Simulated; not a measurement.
# H₂BrO (doublet): from Hartree-Fock to the top rungs at distance Br1–H2 along a hydrogen transfer = 2.106 Å, cc-pVDZ

Aim: climb from Hartree-Fock through coupled cluster and multireference methods for H₂BrO (doublet) at one geometry and basis, and see what each rung misses.

Program: an electronic-structure code, Gaussian basis. Level of theory: cc-pVDZ, core rule «outside noble gas», up to 15 orbitals frozen. These are calculated values, not measurements.

Plan: UHF; CCSD(T) on ROHF; CCSD(T) on UHF; BCCD(T) on ROHF; CISD; CCSDT(Q) on ROHF; CCSDT(Q) on UHF; CASSCF and MRCISD+Q, 3 electrons in 3 orbitals; CASSCF and NEVPT2, 3 electrons in 3 orbitals; CASSCF and MRCISD+Q, 15 electrons in 10 orbitals; CASSCF and NEVPT2, 15 electrons in 10 orbitals.

13 further runs of the same task are left out: 6 for a known fault of the program, 6 that didn't finish, 1 set aside as unsound or not needed.

### Step 1. What is computed

The geometry derives from fragments relaxed apart (PBE0/def2-TZVP) and kept rigid, so it is no stationary point. A hydrogen atom is moved between rigid fragments. No spin-orbit coupling is included. The filled d shell of Br may be among the frozen orbitals whatever the setting's name suggests; the logs give the count.

4 atoms, charge 0, spin multiplicity 2.

Atoms are counted from 1 here; the program's logs count them from 0.

Bond lengths: H2–O3 0.990 Å, O3–H4 0.973 Å. Angles: H2–O3–H4 105.0°.

Geometry (Å):

```xyz
4
charge 0, multiplicity 2
Br   -2.13747    0.23499    0.00000
H    -0.03146    0.23499    0.00000
O     0.95854    0.23499    0.00000
H     1.21039   -0.70496    0.00000
```

In the tables R marks a restricted open-shell determinant and U an unrestricted one; 'pair' is the active space of 3 electrons in 3 orbitals; 'valence' is the active space of 15 electrons in 10 orbitals; energies count from the table's Hartree-Fock row.

### Step 2. UHF

in.yaml reads:

```yaml
crystal:
  periodic: [false, false, false]
  atoms:
    - {symbol: Br, position_ang: [-2.137465, 0.234988, 0.000000]}
    - {symbol: H, position_ang: [-0.031465, 0.234988, 0.000000]}
    - {symbol: O, position_ang: [0.958535, 0.234988, 0.000000]}
    - {symbol: H, position_ang: [1.210394, -0.704963, 0.000000]}
basis:
  gaussian: {orbitals: cc-pVDZ}
magnetization: {spin_polarized: true, initial_magnetization: 1}
hamiltonian: {xc: hf}
output: {orbitals: {seedname: orbitals}}
```

Command:

```sh
$ dft run in.yaml --threads 1 --pin off --events-out ev --progress --plain --max-ram 2393MiB
```

Log:

```text
Functional definition: HF
  name "HF"
  cite "Fock, Z. Phys. 61, 126 (1930) doi:10.1007/BF01340294"
  parent pbe
  exchange = exact_x
  correlation = 0
531 factors; integrals over basis functions are off by at most 1.4e-3 eV
mean field evaluation 1: about -72063.9864 eV, gradient 2.3e1 eV
mean field evaluation 2: about -72063.9964 eV, gradient 2.3e1 eV
mean field evaluation 4: about -72066.1309 eV, gradient 1.5e0 eV
mean field evaluation 8: about -72066.1546 eV, gradient 4.5e-4 eV
mean field evaluation 16: about -72066.1546 eV, gradient 4.4e-6 eV
mean field evaluation 32: about -72066.0551 eV, gradient 3.3e0 eV
mean field evaluation 64: about -72063.8127 eV, gradient 2.0e0 eV
mean field evaluation 96: about -72066.0177 eV, gradient 1.7e0 eV
mean field evaluation 128: about -72066.1393 eV, gradient 2.3e-6 eV
mean field evaluation 160: about -72066.1546 eV, gradient 1.8e-4 eV
mean field -72066.15461313 eV, -2648.3823338385 hartree, gradient 4.4e-6 eV, S^2 0.755845; 4 other end points of the search recorded, 0 dependent functions left out
reference -72066.15461313 eV, -2648.3823338385 hartree; 23, 22 occupied and 28, 29 virtual orbitals, 531 factors
Total energy: -72066.15461313 eV, -2648.3823338385 hartree
```

It took 2.5 s on 1 thread of Arm Neoverse V1, shared host.

From the report: ⟨S²⟩ of the determinant 0.756 (pure doublet: 0.75).

### Step 3. CCSD(T) on ROHF

Edit in.yaml of step 2 so:

```diff
@@ -9,4 +9,4 @@
   gaussian: {orbitals: cc-pVDZ}
-magnetization: {spin_polarized: true, initial_magnetization: 1}
-hamiltonian: {xc: hf}
-output: {orbitals: {seedname: orbitals}}
+magnetization: {spin_polarized: false, initial_magnetization: 1}
+correlation: {method: ccsd_t, electrons: outside_noble_gas}
+output: {forces: true}
```

The command is unchanged.

Log, shortened:

```text
Functional definition: HF
  name "HF"
  cite "Fock, Z. Phys. 61, 126 (1930) doi:10.1007/BF01340294"
  parent pbe
[...]
531 factors; integrals over basis functions are off by at most 1.4e-3 eV
[...]
mean field -72066.05864581 eV, -2648.3788071044 hartree, gradient 1.3e-8 eV, S^2 0.750000; 15 other end points of the search recorded, 0 dependent functions left out
[...]
determinant -72066.05864581 eV, -2648.3788071044 hartree, with singles and doubles -72074.93089562 eV, -2648.7048562710 hartree
determinant -72066.04344944 eV, -2648.3782486482 hartree, with singles and doubles -72074.91156960 eV, -2648.7041460532 hartree
determinant -72065.94770719 eV, -2648.3747301854 hartree, with singles and doubles -72074.86434251 eV, -2648.7024104896 hartree
determinant -72063.75996471 eV, -2648.2943321321 hartree, with singles and doubles -72072.06719406 eV, -2648.5996171800 hartree
[...]
reference -72066.05864581 eV, -2648.3788071044 hartree; 8, 7 occupied and 28, 29 virtual orbitals, 531 factors
second order -8.19797963 eV of doubles, -0.06533847 eV of singles
cycle   1  -8.87249188 eV  change    2.4e-6 eV  update   2.6e-6
[...]
cycle  10  -8.87249042 eV  change   -2.2e-9 eV  update   7.3e-9
perturbative correction -0.12355491 eV, -0.0045405590 hartree
[...]
the multipliers restart with 30 DIIS vectors
[...]
Total energy: -72075.05469113 eV, -2648.7094056723 hartree
Atom 0 at    -2.137465     0.234988     0.000000 Å, force    -0.941044     0.000724     0.000000 eV/Å
Atom 1 at    -0.031465     0.234988     0.000000 Å, force     1.808069    -0.248989    -0.000000 eV/Å
Atom 2 at     0.958535     0.234988     0.000000 Å, force    -0.518544    -0.082462     0.000000 eV/Å
Atom 3 at     1.210394    -0.704963     0.000000 Å, force    -0.348480     0.330726     0.000000 eV/Å
Dipole moment:    -0.366436    -0.304719    -0.000000 e Å
```

Run time: 37 s. Hardware: 1 thread of Arm Neoverse V1, shared host.

From the report: correlation -8.9960 eV; T1 0.011; largest double amplitude 0.05.

### Step 4. CCSD(T) on UHF

Edit in.yaml of step 3 so:

```diff
@@ -9,3 +9,3 @@
   gaussian: {orbitals: cc-pVDZ}
-magnetization: {spin_polarized: false, initial_magnetization: 1}
+magnetization: {spin_polarized: true, initial_magnetization: 1}
 correlation: {method: ccsd_t, electrons: outside_noble_gas}
```

Same command.

Log, shortened:

```text
Functional definition: HF
  name "HF"
  cite "Fock, Z. Phys. 61, 126 (1930) doi:10.1007/BF01340294"
  parent pbe
[...]
531 factors; integrals over basis functions are off by at most 1.4e-3 eV
[...]
mean field -72066.15461313 eV, -2648.3823338385 hartree, gradient 2.0e-8 eV, S^2 0.755845; 15 other end points of the search recorded, 0 dependent functions left out
determinant -72066.15461313 eV, -2648.3823338385 hartree, with singles and doubles -72074.93500691 eV, -2648.7050073582 hartree
determinant -72066.13930901 eV, -2648.3817714224 hartree, with singles and doubles -72074.91575346 eV, -2648.7042998072 hartree
determinant -72066.04977913 eV, -2648.3784812602 hartree, with singles and doubles -72074.86849802 eV, -2648.7025632019 hartree
determinant -72063.88478788 eV, -2648.2989192990 hartree, with singles and doubles -72072.06960801 eV, -2648.5997058908 hartree
[...]
reference -72066.15461313 eV, -2648.3823338385 hartree; 8, 7 occupied and 28, 29 virtual orbitals, 531 factors
second order -8.15349616 eV of doubles, -0.00000000 eV of singles
cycle   1  -8.78068795 eV  change    3.0e-6 eV  update   2.8e-6
[...]
cycle  10  -8.78068617 eV  change   -7.2e-9 eV  update   7.1e-9
perturbative correction -0.12181805 eV, -0.0044767307 hartree
[...]
the multipliers restart with 30 DIIS vectors
Total energy: -72075.05711735 eV, -2648.7094948341 hartree
Atom 0 at    -2.137465     0.234988     0.000000 Å, force    -0.941175     0.000728    -0.000000 eV/Å
Atom 1 at    -0.031465     0.234988     0.000000 Å, force     1.808202    -0.249000     0.000000 eV/Å
Atom 2 at     0.958535     0.234988     0.000000 Å, force    -0.518540    -0.082490    -0.000000 eV/Å
Atom 3 at     1.210394    -0.704963     0.000000 Å, force    -0.348487     0.330762    -0.000000 eV/Å
Dipole moment:    -0.366503    -0.304716     0.000000 e Å
```

It took 35 s on 1 thread of Arm Neoverse V1, shared host.

From the report: ⟨S²⟩ of the determinant 0.756 (pure doublet: 0.75); correlation -8.9025 eV; T1 0.008; largest double amplitude 0.05.

### Step 5. BCCD(T) on ROHF

Edit in.yaml of step 4 so:

```diff
@@ -9,4 +9,3 @@
   gaussian: {orbitals: cc-pVDZ}
-magnetization: {spin_polarized: true, initial_magnetization: 1}
-correlation: {method: ccsd_t, electrons: outside_noble_gas}
-output: {forces: true}
+magnetization: {spin_polarized: false, initial_magnetization: 1}
+correlation: {method: bccd_t, electrons: outside_noble_gas}
```

The command is unchanged.

Log, shortened:

```text
Functional definition: HF
  name "HF"
  cite "Fock, Z. Phys. 61, 126 (1930) doi:10.1007/BF01340294"
  parent pbe
[...]
531 factors; integrals over basis functions are off by at most 1.4e-3 eV
[...]
mean field -72066.05864581 eV, -2648.3788071044 hartree, gradient 1.3e-8 eV, S^2 0.750000; 15 other end points of the search recorded, 0 dependent functions left out
[...]
determinant -72066.05864581 eV, -2648.3788071044 hartree, with singles and doubles -72074.93089562 eV, -2648.7048562710 hartree
determinant -72066.04344944 eV, -2648.3782486482 hartree, with singles and doubles -72074.91156960 eV, -2648.7041460532 hartree
determinant -72065.94770719 eV, -2648.3747301854 hartree, with singles and doubles -72074.86434251 eV, -2648.7024104896 hartree
determinant -72063.75996471 eV, -2648.2943321321 hartree, with singles and doubles -72072.06719406 eV, -2648.5996171800 hartree
[...]
determinant -72066.05864581 eV, -2648.3788071044 hartree, with singles and doubles -72074.93114013 eV, -2648.7048652567 hartree
determinant -72066.04344944 eV, -2648.3782486482 hartree, with singles and doubles -72074.91154996 eV, -2648.7041453315 hartree
determinant -72065.94770719 eV, -2648.3747301854 hartree, with singles and doubles -72074.86419810 eV, -2648.7024051826 hartree
15 core orbitals not correlated: weight in the atoms' cores, before any rotation towards them, 1.000 or more for the frozen orbitals, at most 0.000 for the correlated occupied ones
reference -72066.05864581 eV, -2648.3788071044 hartree; 8, 7 occupied and 28, 29 virtual orbitals, 531 factors
second order -8.19797963 eV of doubles, -0.06533847 eV of singles
cycle   1  -8.86860765 eV  change    3.9e-3 eV  update   2.2e-3
[...]
cycle   8  -8.86855188 eV  change    1.5e-6 eV  update   6.1e-6
perturbative correction -0.12763061 eV, -0.0046903386 hartree
Total energy: -72075.05482830 eV, -2648.7094107133 hartree
```

Run time: 15 s. Hardware: 1 thread of Arm Neoverse V1, shared host.

From the report: correlation -8.9962 eV; largest double amplitude 0.05.

### Step 6. CISD

Edit in.yaml of step 5 so:

```diff
@@ -10,2 +10,2 @@
 magnetization: {spin_polarized: false, initial_magnetization: 1}
-correlation: {method: bccd_t, electrons: outside_noble_gas}
+correlation: {active_space: {ras: {orbitals: [7, 1, 28], electrons: 15, max_holes: 2, max_particles: 2}, fixed_orbitals: true}}
```

The command is unchanged.

Log, shortened:

```text
Functional definition: HF
  name "HF"
  cite "Fock, Z. Phys. 61, 126 (1930) doi:10.1007/BF01340294"
  parent pbe
[...]
531 factors; integrals over basis functions are off by at most 1.4e-3 eV
[...]
mean field -72066.05864581 eV, -2648.3788071044 hartree, gradient 1.3e-8 eV, S^2 0.750000; 12 other end points of the search recorded, 0 dependent functions left out
reference -72066.05864581 eV, -2648.3788071044 hartree; 23, 22 occupied and 28, 29 virtual orbitals, 531 factors
state -72074.24225976 eV, -2648.6795493703 hartree
Total energy: -72074.24225976 eV, -2648.6795493703 hartree
```

Run time: 9 s. Hardware: 1 thread of Arm Neoverse V1, shared host.

From the report: 53,066 determinants.

### Step 7. CCSDT(Q) on ROHF

Edit in.yaml of step 6 so:

```diff
@@ -10,2 +10,2 @@
 magnetization: {spin_polarized: false, initial_magnetization: 1}
-correlation: {active_space: {ras: {orbitals: [7, 1, 28], electrons: 15, max_holes: 2, max_particles: 2}, fixed_orbitals: true}}
+correlation: {method: ccsdt_q, electrons: outside_noble_gas}
```

Same command.

Log, shortened:

```text
Functional definition: HF
  name "HF"
  cite "Fock, Z. Phys. 61, 126 (1930) doi:10.1007/BF01340294"
  parent pbe
[...]
910 factors; integrals over basis functions are off by at most 1.7e-7 eV
[...]
mean field -72066.05868371 eV, -2648.3788084974 hartree, gradient 3.2e-6 eV, S^2 0.750000; 15 other end points of the search recorded, 0 dependent functions left out
[...]
determinant -72066.05868371 eV, -2648.3788084974 hartree, with singles and doubles -72074.93093780 eV, -2648.7048578213 hartree
determinant -72066.04348751 eV, -2648.3782500473 hartree, with singles and doubles -72074.91161181 eV, -2648.7041476042 hartree
determinant -72065.94775201 eV, -2648.3747318327 hartree, with singles and doubles -72074.86439062 eV, -2648.7024122574 hartree
determinant -72063.75999986 eV, -2648.2943334240 hartree, with singles and doubles -72072.06723510 eV, -2648.5996186882 hartree
[...]
determinant -72066.05868371 eV, -2648.3788084974 hartree, with singles and doubles -72074.93118244 eV, -2648.7048668117 hartree
determinant -72066.04348751 eV, -2648.3782500473 hartree, with singles and doubles -72074.91159223 eV, -2648.7041468847 hartree
determinant -72065.94775201 eV, -2648.3747318327 hartree, with singles and doubles -72074.86424624 eV, -2648.7024069516 hartree
15 core orbitals not correlated: weight in the atoms' cores, before any rotation towards them, 1.000 or more for the frozen orbitals, at most 0.000 for the correlated occupied ones
reference -72066.05868371 eV, -2648.3788084974 hartree; 8, 7 occupied and 28, 29 virtual orbitals, 910 factors
second order -8.19800635 eV of doubles, -0.06533858 eV of singles
cycle   1  -8.67918896 eV  change   -4.2e-1 eV  update   5.3e-2
[...]
cycle  16  -9.00594894 eV  change    5.6e-7 eV  update   1.3e-6
perturbative correction -0.01823625 eV, -0.0006701698 hartree
Total energy: -72075.08286890 eV, -2648.7104411862 hartree
```

Run time: 58 s. Hardware: 1 thread of Arm Neoverse V1, shared host; peak memory 0.76 GiB.

From the report: correlation -9.0242 eV; T1 0.011; largest double amplitude 0.05.

### Step 8. CCSDT(Q) on UHF

Edit in.yaml of step 7 so:

```diff
@@ -9,3 +9,3 @@
   gaussian: {orbitals: cc-pVDZ}
-magnetization: {spin_polarized: false, initial_magnetization: 1}
+magnetization: {spin_polarized: true, initial_magnetization: 1}
 correlation: {method: ccsdt_q, electrons: outside_noble_gas}
```

Same command.

Log, shortened:

```text
Functional definition: HF
  name "HF"
  cite "Fock, Z. Phys. 61, 126 (1930) doi:10.1007/BF01340294"
  parent pbe
[...]
910 factors; integrals over basis functions are off by at most 1.7e-7 eV
[...]
mean field -72066.15465131 eV, -2648.3823352417 hartree, gradient 2.2e-6 eV, S^2 0.755845; 15 other end points of the search recorded, 0 dependent functions left out
determinant -72066.15465131 eV, -2648.3823352417 hartree, with singles and doubles -72074.93504919 eV, -2648.7050089120 hartree
determinant -72066.13934733 eV, -2648.3817728308 hartree, with singles and doubles -72074.91579579 eV, -2648.7043013627 hartree
determinant -72066.04982405 eV, -2648.3784829109 hartree, with singles and doubles -72074.86854590 eV, -2648.7025649611 hartree
determinant -72063.88482287 eV, -2648.2989205848 hartree, with singles and doubles -72072.06964876 eV, -2648.5997073886 hartree
determinant -72063.82685249 eV, -2648.2967902129 hartree, with singles and doubles -72073.08774080 eV, -2648.6371215808 hartree
determinant -72066.15465131 eV, -2648.3823352417 hartree, with singles and doubles -72074.93534618 eV, -2648.7050198262 hartree
determinant -72066.13934733 eV, -2648.3817728308 hartree, with singles and doubles -72074.91579479 eV, -2648.7043013259 hartree
determinant -72066.04982405 eV, -2648.3784829109 hartree, with singles and doubles -72074.86836362 eV, -2648.7025582625 hartree
15 core orbitals not correlated: weight in the atoms' cores, before any rotation towards them, 1.000 or more for the frozen orbitals, at most 0.000 for the correlated occupied ones
reference -72066.15465131 eV, -2648.3823352417 hartree; 8, 7 occupied and 28, 29 virtual orbitals, 910 factors
second order -8.15352275 eV of doubles, -0.00000000 eV of singles
cycle   1  -8.57756230 eV  change   -4.2e-1 eV  update   5.4e-2
[...]
cycle  16  -8.91215296 eV  change    4.2e-7 eV  update   1.4e-6
perturbative correction -0.01830171 eV, -0.0006725754 hartree
Total energy: -72075.08510598 eV, -2648.7105233975 hartree
```

Wall time 48 s (1 thread of Arm Neoverse V1, shared host); peak memory 0.55 GiB.

From the report: ⟨S²⟩ of the determinant 0.756 (pure doublet: 0.75); correlation -8.9305 eV; T1 0.008; largest double amplitude 0.05.

### Step 9. CASSCF and MRCISD+Q, 3 electrons in 3 orbitals

Edit in.yaml of step 8 so:

```diff
@@ -9,3 +9,3 @@
   gaussian: {orbitals: cc-pVDZ}
-magnetization: {spin_polarized: true, initial_magnetization: 1}
-correlation: {method: ccsdt_q, electrons: outside_noble_gas}
+magnetization: {spin_polarized: false, initial_magnetization: 1}
+correlation: {method: fic_mrcisd_q, electrons: outside_noble_gas, active_space: {window: {electrons: 3, orbitals: 3}}}
```

Same command.

Log, shortened:

```text
Functional definition: HF
  name "HF"
  cite "Fock, Z. Phys. 61, 126 (1930) doi:10.1007/BF01340294"
  parent pbe
[...]
531 factors; integrals over basis functions are off by at most 1.4e-3 eV
[...]
mean field -72066.05864581 eV, -2648.3788071044 hartree, gradient 3.1e-6 eV, S^2 0.750000; 12 other end points of the search recorded, 0 dependent functions left out
reference -72066.05864581 eV, -2648.3788071044 hartree; 23, 22 occupied and 28, 29 virtual orbitals, 531 factors
state -72066.64447076 eV, -2648.4003357742 hartree
contracted CI cycle   1: correlation 0.00000000 eV, 0.0000000000 hartree, residual 2.86e1 eV
contracted CI cycle   2: correlation -7.50696727 eV, -0.2758759587 hartree, residual 4.31e0 eV
contracted CI cycle   3: correlation -7.68338505 eV, -0.2823591927 hartree, residual 9.83e-1 eV
[...]
contracted CI cycle   5: correlation -7.28809097 eV, -0.2678324031 hartree, residual 5.73e-1 eV
contracted CI cycle   6: correlation -7.29519480 eV, -0.2680934642 hartree, residual 2.76e-1 eV
contracted CI cycle   7: correlation -7.29631575 eV, -0.2681346583 hartree, residual 1.00e-1 eV
contracted CI cycle   8: correlation -7.29646519 eV, -0.2681401502 hartree, residual 3.95e-2 eV
contracted CI cycle   9: correlation -7.29649106 eV, -0.2681411009 hartree, residual 1.76e-2 eV
contracted CI cycle  10: correlation -7.29649540 eV, -0.2681412601 hartree, residual 7.58e-3 eV
contracted CI cycle  11: correlation -7.29649623 eV, -0.2681412909 hartree, residual 3.02e-3 eV
contracted CI cycle  12: correlation -7.29649635 eV, -0.2681412952 hartree, residual 1.07e-3 eV
state -72064.35428446 eV, -2648.3161729800 hartree; corrected -72072.43838801 eV, -2648.6132583059 hartree
state -72066.64447076 eV, -2648.4003357742 hartree; corrected -72075.01522851 eV, -2648.7079554479 hartree
Total energy: -72075.01522851 eV, -2648.7079554479 hartree
```

Run time: 9 s. Hardware: 1 thread of Arm Neoverse V1, shared host.

From the report: 5 determinants; active occupations 1.98, 1.00, 0.02.

### Step 10. CASSCF and NEVPT2, 3 electrons in 3 orbitals

Edit in.yaml of step 9 so:

```diff
@@ -10,2 +10,2 @@
 magnetization: {spin_polarized: false, initial_magnetization: 1}
-correlation: {method: fic_mrcisd_q, electrons: outside_noble_gas, active_space: {window: {electrons: 3, orbitals: 3}}}
+correlation: {method: sc_nevpt2, electrons: outside_noble_gas, active_space: {window: {electrons: 3, orbitals: 3}}}
```

The command is unchanged.

Log, shortened:

```text
Functional definition: HF
  name "HF"
  cite "Fock, Z. Phys. 61, 126 (1930) doi:10.1007/BF01340294"
  parent pbe
[...]
531 factors; integrals over basis functions are off by at most 1.4e-3 eV
[...]
mean field -72066.05864581 eV, -2648.3788071044 hartree, gradient 3.1e-6 eV, S^2 0.750000; 12 other end points of the search recorded, 0 dependent functions left out
reference -72066.05864581 eV, -2648.3788071044 hartree; 23, 22 occupied and 28, 29 virtual orbitals, 531 factors
state -72066.64447076 eV, -2648.4003357742 hartree
state -72066.64447076 eV, -2648.4003357742 hartree; corrected -72074.35663942 eV, -2648.6837527453 hartree
state -72066.61890114 eV, -2648.3993961081 hartree
state -72066.61890114 eV, -2648.3993961081 hartree; corrected -72074.29884459 eV, -2648.6816288244 hartree
state -72066.64447076 eV, -2648.4003357742 hartree; corrected -72074.35663942 eV, -2648.6837527453 hartree
state -72064.35428446 eV, -2648.3161729800 hartree
state -72064.35428446 eV, -2648.3161729800 hartree; corrected -72071.49294189 eV, -2648.5785138019 hartree
state -72066.64447076 eV, -2648.4003357742 hartree; corrected -72074.35663942 eV, -2648.6837527453 hartree
Total energy: -72074.35663942 eV, -2648.6837527453 hartree
```

It took 9 s on 1 thread of Arm Neoverse V1, shared host.

From the report: 5 determinants; active occupations 1.98, 1.00, 0.02.

(Continued in part 2 of 2.)
